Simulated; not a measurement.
# LaSF: interstitial H, part 2 of 4

Aim: put interstitial H into a supercell of LaSF, relax it, and see where its spin, its levels and any extra charge sit.

DFT PBE, scalar-relativistic, plane waves, PAW.

## (4) The neutral defect

Input file input.yaml:

```yaml
crystal:
  lattice:
    - [4.0438, -4.0438, -7.0041]
    - [4.0438, -4.0438, 7.0041]
    - [-8.0876, -8.0876, 0.0]
  atoms:
    - { symbol: La, position: [0.0020071267, 0.2368179271, 0.8741862689] }
    - { symbol: La, position: [0.5081046923, 0.7430756078, 0.8740192305] }
    - { symbol: La, position: [0.7552555131, 0.9898968582, 0.6235209826] }
    - { symbol: La, position: [0.2668510689, 0.4782932619, 0.616280062] }
    - { symbol: La, position: [0.5077754051, 0.7401345079, 0.3739964031] }
    - { symbol: La, position: [0.0050230213, 0.2372928727, 0.3740425205] }
    - { symbol: La, position: [0.255652998, 0.4893141425, 0.1295398646] }
    - { symbol: La, position: [0.7531649619, 0.9919664911, 0.1271338657] }
    - { symbol: La, position: [0.4886814663, 0.256333977, 0.874818949] }
    - { symbol: La, position: [0.9764515412, 0.7688011575, 0.8808987851] }
    - { symbol: La, position: [0.2410939457, 0.0050920984, 0.6253899115] }
    - { symbol: La, position: [0.7399153954, 0.5040793341, 0.6253422699] }
    - { symbol: La, position: [0.9893730533, 0.7556590771, 0.3736015561] }
    - { symbol: La, position: [0.4912011356, 0.2538510314, 0.373194622] }
    - { symbol: La, position: [0.7381114386, 0.5058317045, 0.1257758944] }
    - { symbol: La, position: [0.2393867989, 0.0069924633, 0.1258196815] }
    - { symbol: S, position: [0.7988915356, 0.4507907996, 0.8754792209], spin: 0.2 }
    - { symbol: S, position: [0.2943397304, 0.9461455214, 0.87547358] }
    - { symbol: S, position: [0.5473065695, 0.1978198065, 0.6245881458] }
    - { symbol: S, position: [0.0511099322, 0.6936568623, 0.6341585615], spin: 0.2 }
    - { symbol: S, position: [0.2978410376, 0.945955831, 0.3747577338] }
    - { symbol: S, position: [0.7990945172, 0.4472156067, 0.3747990394] }
    - { symbol: S, position: [0.0476516297, 0.6974528333, 0.1236892086] }
    - { symbol: S, position: [0.5461972474, 0.1990487898, 0.1237083303] }
    - { symbol: S, position: [0.6970254928, 0.0480445771, 0.8750207666] }
    - { symbol: S, position: [0.1952094382, 0.5494486233, 0.8657374207], spin: 0.2 }
    - { symbol: S, position: [0.4470057133, 0.7950444412, 0.6243217447] }
    - { symbol: S, position: [0.9500111823, 0.2980673016, 0.6244020769], spin: 0.2 }
    - { symbol: S, position: [0.1974626533, 0.5476303678, 0.3749123452] }
    - { symbol: S, position: [0.6979616748, 0.0472196897, 0.3752930279] }
    - { symbol: S, position: [0.9471116548, 0.2992966089, 0.1247915252] }
    - { symbol: S, position: [0.4458544888, 0.7978715472, 0.1247107126] }
    - { symbol: F, position: [-0.0044081723, 0.0007380658, 0.0022886124] }
    - { symbol: F, position: [0.4891234443, 0.4997936473, -0.0039566163] }
    - { symbol: F, position: [0.7469258349, 0.7496320878, 0.7506073351] }
    - { symbol: F, position: [0.2481598533, 0.2474015086, 0.7490992709] }
    - { symbol: F, position: [0.5003556424, 0.4963689914, 0.4969515767] }
    - { symbol: F, position: [-0.0013375669, -0.007600298, 0.5020039837] }
    - { symbol: F, position: [0.2476063592, 0.2481911245, 0.2491191185] }
    - { symbol: F, position: [0.7483548926, 0.7478399779, 0.2503904184] }
    - { symbol: F, position: [-0.0043478158, -0.0018344841, 0.7506432973] }
    - { symbol: F, position: [0.4976478534, 0.4969715799, 0.7489916612] }
    - { symbol: F, position: [0.7526687121, 0.7465111004, 0.501900543] }
    - { symbol: F, position: [0.2488010033, 0.2447568276, 0.4970456235] }
    - { symbol: F, position: [0.4969392494, 0.4974970704, 0.2490441483] }
    - { symbol: F, position: [-0.0027669815, -0.0032708007, 0.2504039469] }
    - { symbol: F, position: [0.2452204929, 0.2554653228, -0.0036123424] }
    - { symbol: F, position: [0.7443978397, 0.749515189, 0.0021874385] }
    - { symbol: H, position: [1.1269750404, 0.6142393012, 0.7645115328], spin: 0.2 }
magnetization:
  spin_polarized: true
basis:
  ecutwfc: 420
  fft_grid_basis: typed
kpoints:
  mp_grid: { grid: [2, 2, 1] }
hamiltonian:
  xc: pbe
scf:
  occupations: { method: gaussian, width: 0.05 }
output:
  forces: true
  stress: false
  eigenvalues: true
  bader: true
  write_density: true
  volumetric_format: npy
  populations: true
```

Command:

```bash
$ dft run input.yaml --threads 4 --pin off --max-ram 10240MiB --backend cpu --events-out ev --progress --plain --runs-dir out
```

Log:

```text
Warning: RAYON_NUM_THREADS=4 ignored (pool sized by the plan → 4); use --threads N
La: projections on atomic orbitals take those of the free atom [Kr 4d10] 4f0 5s2 5p6 5d1 6s2, of charge +0.00 (hamiltonian.pseudopotentials.projection_atoms); the dataset's partial waves leave at most 1.9e-5 of an orbital's norm unspanned inside its sphere
[... 11 set-up lines as earlier in the session ...]
Crystal: 49 atoms, lattice volume = 916.266 Å³
Basis set: ecut = 420 eV, 17879 PW (Γ), exchange–correlation on 128×128×160 points (8 copies of the dense FFT grid, shifted against one another)
Bands: 242, of which v1, the nominal top of the filled ones, is band 193 counted from 1 (192 counted from 0)
[... 2 set-up lines as earlier in the session ...]
Magnetic group: BNS 1.1 (UNI 1), of the structure as read, at distance tolerance 9.7e-5 Å
k-points: 4
[... 9 set-up lines as earlier in the session ...]
Initial density: superposition of atomic densities (chi_scale 0.1, normalization cell, long waves kept (reshape's long-wave potential 0.77 eV rms))
Starting moments: Σ|m| = 1 μB on 5 of 49 sites
[... 2 set-up lines as earlier in the session ...]
SCF iter   1: F=—  HF=-127768.982575 eV  |F-HF|=—  |Δ(HF+E_count)|=         —  Δρ=3.26e-1 (↑3.26e-1 ↓3.26e-1)  dr2=7.08e3  dr2_m=3.82e-2  M=0.173 μB ∫|m|=0.217 μB  β_m=0.30  ethr=3.10e-3  ⟨swp⟩=6.0  Hψ=8656  notcnv=0
Mixer restart at iter 1: flushing history
preconditioner: auto → Kerker (q_TF=auto, 2.361 Å⁻¹)  [metal: Δε(μ)=0.005 eV  Ē_g=9.342 eV  σ=0.050 eV  W_gap=0.06  n_scr=192 (ndim 8)  ℏωp=23.0 eV  f_vac=0.000  D(μ)=212.62/eV (n_scr^D=4258)]
spin=Collinear: Kerker preconditioning applied to the charge; magnetization (m = ρ↑ − ρ↓) channel mixes plain (no charge-response kernel on spin).
SCF iter   2: F=—  HF=-127600.411630 eV  |F-HF|=—  |Δ(HF+E_count)|=    1.69e2  Δρ=1.01e-1 (↑1.01e-1 ↓1.01e-1)  dr2=3.21e2  dr2_m=2.42e-2  M=0.000 μB ∫|m|=0.090 μB  β_m=0.27  ethr=3.10e-3  ⟨swp⟩=22.9  Hψ=28189  notcnv=0  defer=77
preconditioner: auto → Resta (q_TF=auto, 2.361 Å⁻¹)  ε∞=4.3  [insulator: Δε(μ)=0.426 eV  Ē_g=12.174 eV  σ=0.050 eV  W_gap=1.00  n_scr=192 (ndim 8)  ℏωp=22.0 eV  f_vac=0.000  D(μ)=0.00/eV (n_scr^D=0)  ε∞_Penn≈4.3]
spin=Collinear: Resta preconditioning applied to the charge; magnetization (m = ρ↑ − ρ↓) channel mixes plain (no charge-response kernel on spin).
SCF iter   3: F=—  HF=-127537.319819 eV  |F-HF|=—  |Δ(HF+E_count)|=    6.31e1  Δρ=6.14e-2 (↑6.13e-2 ↓6.14e-2)  dr2=1.39e2  dr2_m=1.52e-2  M=0.000 μB ∫|m|=0.103 μB  β_m=0.61  ethr=3.10e-3  ⟨swp⟩=4.5  Hψ=3837  notcnv=0  defer=352
SCF iter   4: F=—  HF=-127488.857234 eV  |F-HF|=—  |Δ(HF+E_count)|=    4.85e1  Δρ=1.24e-2 (↑1.24e-2 ↓1.24e-2)  dr2=5.27e0  dr2_m=1.25e-3  M=0.000 μB ∫|m|=0.038 μB  β_m=0.65  ethr=3.10e-3  ⟨swp⟩=11.8  Hψ=6859  notcnv=0  defer=354
SCF iter   5: F=—  HF=-127487.531311 eV  |F-HF|=—  |Δ(HF+E_count)|=    1.33e0  Δρ=4.60e-3 (↑4.60e-3 ↓4.60e-3)  dr2=8.01e-1  dr2_m=1.50e-4  M=-0.000 μB ∫|m|=0.024 μB  β_m=0.74  ethr=1.37e-3  ⟨swp⟩=8.9  Hψ=3991  notcnv=0  defer=346
SCF iter   6: F=—  HF=-127487.409032 eV  |F-HF|=—  |Δ(HF+E_count)|=   1.22e-1  Δρ=1.62e-3 (↑1.61e-3 ↓1.62e-3)  dr2=1.12e-1  dr2_m=9.85e-6  M=-0.000 μB ∫|m|=0.007 μB  β_m=0.76  ethr=2.08e-4  ⟨swp⟩=8.1  Hψ=4381  notcnv=0  defer=373
SCF iter   7: F=—  HF=-127487.406480 eV  |F-HF|=—  |Δ(HF+E_count)|=   2.55e-3  Δρ=9.73e-4 (↑9.71e-4 ↓9.73e-4)  dr2=4.00e-2  dr2_m=1.48e-6  M=-0.000 μB ∫|m|=0.003 μB  β_m=0.69  ethr=2.91e-5  ⟨swp⟩=7.8  Hψ=4804  notcnv=0  defer=353
SCF iter   8: F=—  HF=-127487.401573 eV  |F-HF|=—  |Δ(HF+E_count)|=   4.91e-3  Δρ=4.62e-4 (↑4.59e-4 ↓4.62e-4)  dr2=1.42e-2  dr2_m=2.71e-7  M=-0.000 μB ∫|m|=0.001 μB  β_m=0.75  ethr=1.04e-5  ⟨swp⟩=5.8  Hψ=3940  notcnv=0  defer=349
SCF iter   9: F=—  HF=-127487.399420 eV  |F-HF|=—  |Δ(HF+E_count)|=   2.15e-3  Δρ=2.90e-4 (↑2.90e-4 ↓2.89e-4)  dr2=5.48e-3  dr2_m=1.92e-8  M=0.000 μB ∫|m|=0.000 μB  β_m=0.88  ethr=3.68e-6  ⟨swp⟩=4.2  Hψ=2824  notcnv=0  defer=357
SCF iter  10: F=—  HF=-127487.397750 eV  |F-HF|=—  |Δ(HF+E_count)|=   1.67e-3  Δρ=1.06e-4 (↑1.05e-4 ↓1.06e-4)  dr2=3.31e-4  dr2_m=3.59e-8  M=0.000 μB ∫|m|=0.000 μB  β_m=0.83  ethr=1.42e-6  ⟨swp⟩=4.8  Hψ=3750  notcnv=0  defer=358
SCF iter  11: F=—  HF=-127487.397727 eV  |F-HF|=—  |Δ(HF+E_count)|=   2.26e-5  Δρ=1.94e-5 (↑1.93e-5 ↓1.94e-5)  dr2=1.26e-5  dr2_m=2.84e-9  M=0.000 μB ∫|m|=0.000 μB  β_m=0.89  ethr=8.61e-8  ⟨swp⟩=4.0  Hψ=3726  notcnv=0  defer=340
SCF iter  12: F=—  HF=-127487.397362 eV  |F-HF|=—  |Δ(HF+E_count)|=   3.65e-4  Δρ=1.55e-5 (↑1.55e-5 ↓1.54e-5)  dr2=5.93e-6  dr2_m=1.04e-10  M=-0.000 μB ∫|m|=0.000 μB  β_m=0.78  ethr=3.26e-9  ⟨swp⟩=3.8  Hψ=4776  notcnv=0  defer=337
SCF iter  13: F=—  HF=-127487.397362 eV  |F-HF|=—  |Δ(HF+E_count)|=   4.98e-7  Δρ=5.45e-6 (↑5.45e-6 ↓5.43e-6)  dr2=7.13e-7  dr2_m=4.28e-11  M=-0.000 μB ∫|m|=0.000 μB  β_m=0.73  ethr=1.54e-9  ⟨swp⟩=3.5  Hψ=3534  notcnv=0  defer=334
SCF iter  14: F=-127487.397362 eV  HF=-127487.397362 eV  |F-HF|=1.40e-8  |Δ(HF+E_count)|=   5.95e-8  Δρ=8.54e-7 (↑8.54e-7 ↓8.51e-7)  dr2=3.44e-8  dr2_m=9.45e-12  M=-0.000 μB ∫|m|=0.000 μB  ethr=2.60e-11  ⟨swp⟩=36.1  Hψ=23803  notcnv=0
SCF 1 converged in 14 iterations: F = -127487.397362 eV  dr2 = 3.44e-8
WARN: the starting moments were not kept: the SCF closed with an absolute magnetisation of 7.7e-6 μB, where they sum to 1 μB in size (5 sites). That is at most 0.1 of that sum. Measured as dr2_m measures the in/out step, that magnetisation stands 1.1e-12 eV from none, at or under the dr2_threshold of 1.0e-7 eV: it is no larger than a step whose dr2_m would equal this threshold. The system may hold no moment; this SCF shows only that its start led to no more than that. To try another start: raise the starting moments (crystal.atoms[].spin, magnetization.per_species, magnetization.initial_magnetization, or on a non-collinear deck that types none of these the spinor_matrix: blocks that start its atoms; where the total moment is fixed, keep their sum and leave initial_magnetization as it is; typed ones take the place of any that the run laid by itself, positive ones on a crystal's lanthanoids without a Hubbard term where scf.initial_density.shell_occupations: [] is typed) or, if the notice of its spin-set hold's release reads "site moments contracting" or "site moments show no strong build", lengthen the hold (scf.mixing.spin_hold: { on: { confirm: 4 } }). Each may lead to a state that holds a moment. A second SCF, from the converged charge density, with the starting moments and any scf.initial_density.shell_occupations laid on it anew, would have followed, and was not run: the deck does not ask for one (magnetization.retry_lost_moments is false, the default). To let it run, set magnetization.retry_lost_moments: true and run the deck again, where that key's refused combinations let it; where memory then withholds it, that run's warning says so.
SCF converged after 14 iterations
Magnetization: -0.0000 μB (192.5000 up, 192.5000 down)
Absolute magnetization: 0.0000 μB (∫|ρ↑−ρ↓|, with the PAW one-centre terms)
Spin contamination: 0.0000 ħ² per cell (⟨S²⟩ above its minimum at these occupations)
Per-site moments (μB) at R_I (Å): [(-3.080353471254741e-8, 1.0603032693842138), (4.0742120558326395e-9, 1.0603799818816984), (-4.122878193011482e-9, 1.0722187270674968), (-3.22320376977269e-8, 1.0277661965669247), (-1.3138525513134758e-8, 1.0657513014694528), (-2.0321270548125225e-8, 1.0657415578694003), (-1.2087352858762898e-9, 1.0570073327265), (-2.206863581792707e-9, 1.0741602710998384), (2.462588449537927e-9, 1.070426723916694), (-3.824559117290282e-8, 1.028011367373208), (-1.799170285643656e-9, 1.068489083415166), (-3.513618816538062e-8, 1.0686049629371719), (1.8653723372543152e-9, 1.065370205708706), (1.3575417116375211e-8, 1.0713459718174325), (-1.7054628578413412e-8, 1.0664018543492362), (-1.4326385540144563e-9, 1.0666247914636104), (4.1332537185845143e-7, 1.205335930685884), (-2.8154073964333865e-9, 1.204599461511066), (-2.417719891674615e-8, 1.201543981759805), (9.288543197486626e-8, 0.7613028263957526), (-4.988194140243453e-8, 1.2012422599278774), (-6.013592075065173e-8, 1.2015160063356307), (-5.815142133883788e-9, 1.2026250889887056), (-7.482313877551444e-8, 1.1963788737077339), (-2.1449816832419492e-10, 1.2037340335053612), (-1.3011676493900929e-9, 0.6130793086364139), (-2.7165949046930972e-9, 1.2018365000005327), (3.6676700473096813e-7, 1.202261851412799), (1.2571890790716087e-8, 1.20226129262535), (-7.711654073407917e-8, 1.194409275799274), (-1.231297748083421e-8, 1.2005840534322134), (-1.8118079031751575e-8, 1.2007426763179256), (6.451075941266701e-8, 1.028011367373208), (3.052348459011654e-8, 1.0649758390865636), (4.944395600871442e-8, 1.0447165096831779), (3.972673838674343e-8, 1.0560320872702267), (4.900193043882464e-8, 1.0279000451463436), (2.758068033715369e-8, 1.0656884449656328), (2.9775231572632774e-8, 1.0570073327265), (2.6164845561450124e-8, 1.0657513014694528), (4.7514413398137335e-8, 1.044120539208848), (3.8516583767745114e-8, 1.0554513107599333), (2.937018005226841e-8, 1.065370205708706), (4.876199043181111e-8, 1.0277661965669247), (2.9906994338659935e-8, 1.0572613233020136), (2.5168602121522428e-8, 1.0657415578694003), (2.8562699765215083e-8, 1.065343667408602), (5.970973412935747e-8, 1.0280525609966962), (3.6630179687016345e-7, 0.6130793086364139)]
Free energy (F): -127487.397362 eV
Harris-Foulkes:  -127487.397362 eV  (|F-HF|=1.40e-8)
Internal energy: -127487.396535 eV  (E = F + TS)
E sigma→0 (E₀):  -127487.396949 eV
Entropy (-TS):   -0.000827 eV (-0.017 meV/atom)
Fermi energy:    11.276546 eV
--- Per-component energies (eV) ---
  E_band       = -616.429125
  E_kinetic    = 8107.881534
  E_local      = -16924.967469  (includes V_loc(G=0)·N_el)
  E_nonlocal   = 3170.823236
  E_hartree    = 6318.032340
  E_xc         = -5090.628996
  E_vxc        = -5436.208775  (∫ρ·V_xc dr)
  E_paw        = -99487.896279  (= ΣΔE_a)
  E_vpaw       = -2170.053449  (= ΣTr[D̂ρ^β])
  E_aug_tail   = 0.032149  (compensation charges beyond the density's cutoff)
  E_ewald      = -23580.673051
  E_smearing   = -0.000827  (= −TS)
  E_closure    = 0.000000  (closes the sum)
  Σ components = -127487.397362   (vs F -127487.397362, Δ=0.00e0)
--- Forces (eV/Å), atoms counted from 1 ---
  atom   1  La     0.00130000     0.00427013     0.00058674
  atom   2  La     0.00093225    -0.00297698    -0.00308353
  atom   3  La    -0.00191236    -0.00075160    -0.00590432
  atom   4  La    -0.02004144    -0.02003823     0.02523631
  atom   5  La    -0.00026522     0.00047196    -0.00186018
  atom   6  La    -0.00174489    -0.00109434     0.00230882
  atom   7  La     0.00191967     0.00062997     0.00525429
  atom   8  La    -0.00420888    -0.00012029    -0.00126511
  atom   9  La     0.00260384    -0.00152063     0.00930485
  atom  10  La    -0.01589408    -0.01063607     0.02649246
  atom  11  La     0.00021563     0.00602334     0.00419671
  atom  12  La     0.00259094     0.00072067     0.00294595
  atom  13  La     0.00057024     0.00179371     0.00067660
  atom  14  La     0.00435330    -0.00062948    -0.00691034
  atom  15  La    -0.00321267    -0.00004228     0.00193621
  atom  16  La    -0.00172616    -0.00107054     0.00008906
  atom  17  S     -0.00437455     0.00259193     0.00275822
  atom  18  S      0.00094798    -0.00354743     0.00347533
  atom  19  S     -0.00194117     0.00067309     0.00031493
  atom  20  S      0.00060577    -0.00098198    -0.01007561
  atom  21  S      0.00064834    -0.00402172     0.00071885
  atom  22  S     -0.00041275     0.00173856    -0.00063779
  atom  23  S      0.00194211     0.00107638    -0.00081344
  atom  24  S     -0.00169159     0.00295241    -0.00242429
  atom  25  S      0.00046142     0.00048157    -0.00244494
  atom  26  S      0.01998639     0.02050304    -0.01117141
  atom  27  S      0.00233248    -0.00046783     0.00060032
  atom  28  S      0.00054490     0.00193287    -0.00181020
  atom  29  S     -0.00420906    -0.00411302    -0.00560966
  atom  30  S     -0.00167023     0.00125418     0.00226411
  atom  31  S     -0.00113148    -0.00044896    -0.00321518
  atom  32  S     -0.00023876    -0.00190593     0.00086936
  atom  33  F      0.00207284     0.00611175    -0.00509174
  atom  34  F      0.00517166    -0.00540152    -0.00622443
  atom  35  F     -0.00084382     0.00298097    -0.00226469
  atom  36  F      0.00046129     0.00240690    -0.01523639
  atom  37  F     -0.00120721     0.00133818     0.00051988
  atom  38  F      0.00160364    -0.00441976     0.00319401
  atom  39  F     -0.00329342    -0.00067746     0.00240494
  atom  40  F     -0.00073979    -0.00005110     0.00563496
  atom  41  F      0.00157813     0.00093099    -0.00020367
  atom  42  F      0.00109713     0.00023288    -0.01387473
  atom  43  F     -0.00614715     0.00126006     0.00403806
  atom  44  F      0.00076943     0.00147792     0.00041893
  atom  45  F     -0.00162253    -0.00182103     0.00394331
  atom  46  F      0.00075921    -0.00229462     0.00493568
  atom  47  F     -0.00007437     0.00754877    -0.00375235
  atom  48  F      0.00411025     0.00184101    -0.00396778
  atom  49  H      0.01901466    -0.00423433    -0.00699220
  max |Σ_I F_I| component: 2.85e-4 eV/Å
--- Band table (eV; the first three rows and the last of 8) ---
[... 4 lines left out ...]
--- Löwdin populations: 49 sites ---
  site symbol       q [e]    m [muB]
     0     La     10.2302    -0.0000
     1     La     10.2303    -0.0000
     2     La     10.2313    -0.0000
     3     La     10.2118    -0.0000
     4     La     10.2329    -0.0000
     5     La     10.2327    -0.0000
     6     La     10.2108    -0.0000
     7     La     10.2414    -0.0000
     8     La     10.2239    -0.0000
     9     La     10.2071    -0.0000
    10     La     10.2303    -0.0000
    11     La     10.2306    -0.0000
    12     La     10.2034    -0.0000
    13     La     10.2389     0.0000
    14     La     10.2325    -0.0000
    15     La     10.2325     0.0000
    16      S      6.3420     0.0000
    17      S      6.3409    -0.0000
    18      S      6.3246    -0.0000
    19      S      6.3217     0.0000
    20      S      6.3239    -0.0000
    21      S      6.3240    -0.0000
    22      S      6.3239    -0.0000
    23      S      6.3123    -0.0000
    24      S      6.3190    -0.0000
    25      S      6.2209    -0.0000
    26      S      6.3339    -0.0000
    27      S      6.3346     0.0000
    28      S      6.3089     0.0000
    29      S      6.3033    -0.0000
    30      S      6.3242    -0.0000
    31      S      6.3247    -0.0000
    32      F      7.3977     0.0000
    33      F      7.4242     0.0000
    34      F      7.4073     0.0000
    35      F      7.4150     0.0000
    36      F      7.3996     0.0000
    37      F      7.4185     0.0000
    38      F      7.4107     0.0000
    39      F      7.4129     0.0000
    40      F      7.4071     0.0000
    41      F      7.4148     0.0000
    42      F      7.4184     0.0000
    43      F      7.3996     0.0000
    44      F      7.4109     0.0000
    45      F      7.4130     0.0000
    46      F      7.4240     0.0000
    47      F      7.3981     0.0000
    48      H      0.8734     0.0000
  spilling = 0.002211 (of n_electrons = 385.000000)
--- Bader charges: 49 sites ---
  site symbol  charge [e]  shift [e]    m [muB]
     0     La      2.0052     0.0000     0.0000
     1     La      2.0052     0.0000     0.0000
     2     La      1.9981     0.0000     0.0000
     3     La      2.0196     0.0000     0.0000
     4     La      1.9958     0.0000     0.0000
     5     La      1.9958     0.0000     0.0000
     6     La      2.0107     0.0000     0.0000
     7     La      1.9924     0.0000     0.0000
     8     La      2.0031     0.0000     0.0000
     9     La      2.0226     0.0000     0.0000
    10     La      2.0024     0.0000     0.0000
    11     La      2.0025     0.0000     0.0000
    12     La      2.0120     0.0000     0.0000
    13     La      1.9955     0.0000     0.0000
    14     La      1.9963     0.0000     0.0000
    15     La      1.9963     0.0000     0.0000
    16      S     -1.2259     0.0000     0.0000
    17      S     -1.2260     0.0000     0.0000
    18      S     -1.2277     0.0000     0.0000
    19      S     -1.1256     0.0014     0.0000
    20      S     -1.2220     0.0000     0.0000
    21      S     -1.2217     0.0000     0.0000
    22      S     -1.2210     0.0000     0.0000
    23      S     -1.2256     0.0000     0.0000
    24      S     -1.2281     0.0000     0.0000
    25      S     -0.9255     0.0030     0.0000
    26      S     -1.2236     0.0000     0.0000
    27      S     -1.2235     0.0000     0.0000
    28      S     -1.2204     0.0000     0.0000
    29      S     -1.2248     0.0000     0.0000
    30      S     -1.2220     0.0000     0.0000
    31      S     -1.2223     0.0000     0.0000
    32      F     -0.8105     0.0000     0.0000
    33      F     -0.8130     0.0000     0.0000
    34      F     -0.8116     0.0000     0.0000
    35      F     -0.8130     0.0000     0.0000
    36      F     -0.8106     0.0000     0.0000
    37      F     -0.8127     0.0000     0.0000
    38      F     -0.8116     0.0000     0.0000
    39      F     -0.8119     0.0000     0.0000
    40      F     -0.8116     0.0000     0.0000
    41      F     -0.8130     0.0000     0.0000
    42      F     -0.8127     0.0000     0.0000
    43      F     -0.8106     0.0000     0.0000
    44      F     -0.8117     0.0000     0.0000
    45      F     -0.8119     0.0000     0.0000
    46      F     -0.8129     0.0000     0.0000
    47      F     -0.8106     0.0000     0.0000
    48      H      0.1222     0.0015     0.0000
  estimated error of the sums over rays = 5.0e-4 e
```

Run time: 3.7 min. Hardware: 4 threads of Arm Neoverse V1, shared host; peak memory 5.1 GiB.

Density of the defect cell less that of the perfect one in a lattice plane of the grid's cell (edges 9.04 and 11.44 Å, at 0.989 of the third edge), which holds La and F.

Ten even steps from '0' (-0.95 e/Å³) to '9' (1.36 e/Å³):
```
334444444444344543
444444444443343444
444434444443244444
444444444444323444
534444444444444445
334444444444444444
444444434444443444
444444444444333344
534444444443333445
203444444444333449
233443444444443344
444444344444444334
444434444444444334
434444444444444344
424444444444444446
334444444444444444
444444444444444444
444444444444444444
644444444444444444
554444444444444443
```
Columns run along the first of these edges and rows up along the second, over one cell in 18 and 20 even steps from the bottom left corner. Atoms in the plane (fractional): La at (0.24, 0.87), La at (0.24, 0.37), La at (0.77, 0.88), La at (0.76, 0.37), F at (0.00, 0.00), F at (0.99, 0.50), F at (1.00, 0.75), F at (1.00, 0.25).

(Continued in part 3 of 4.)
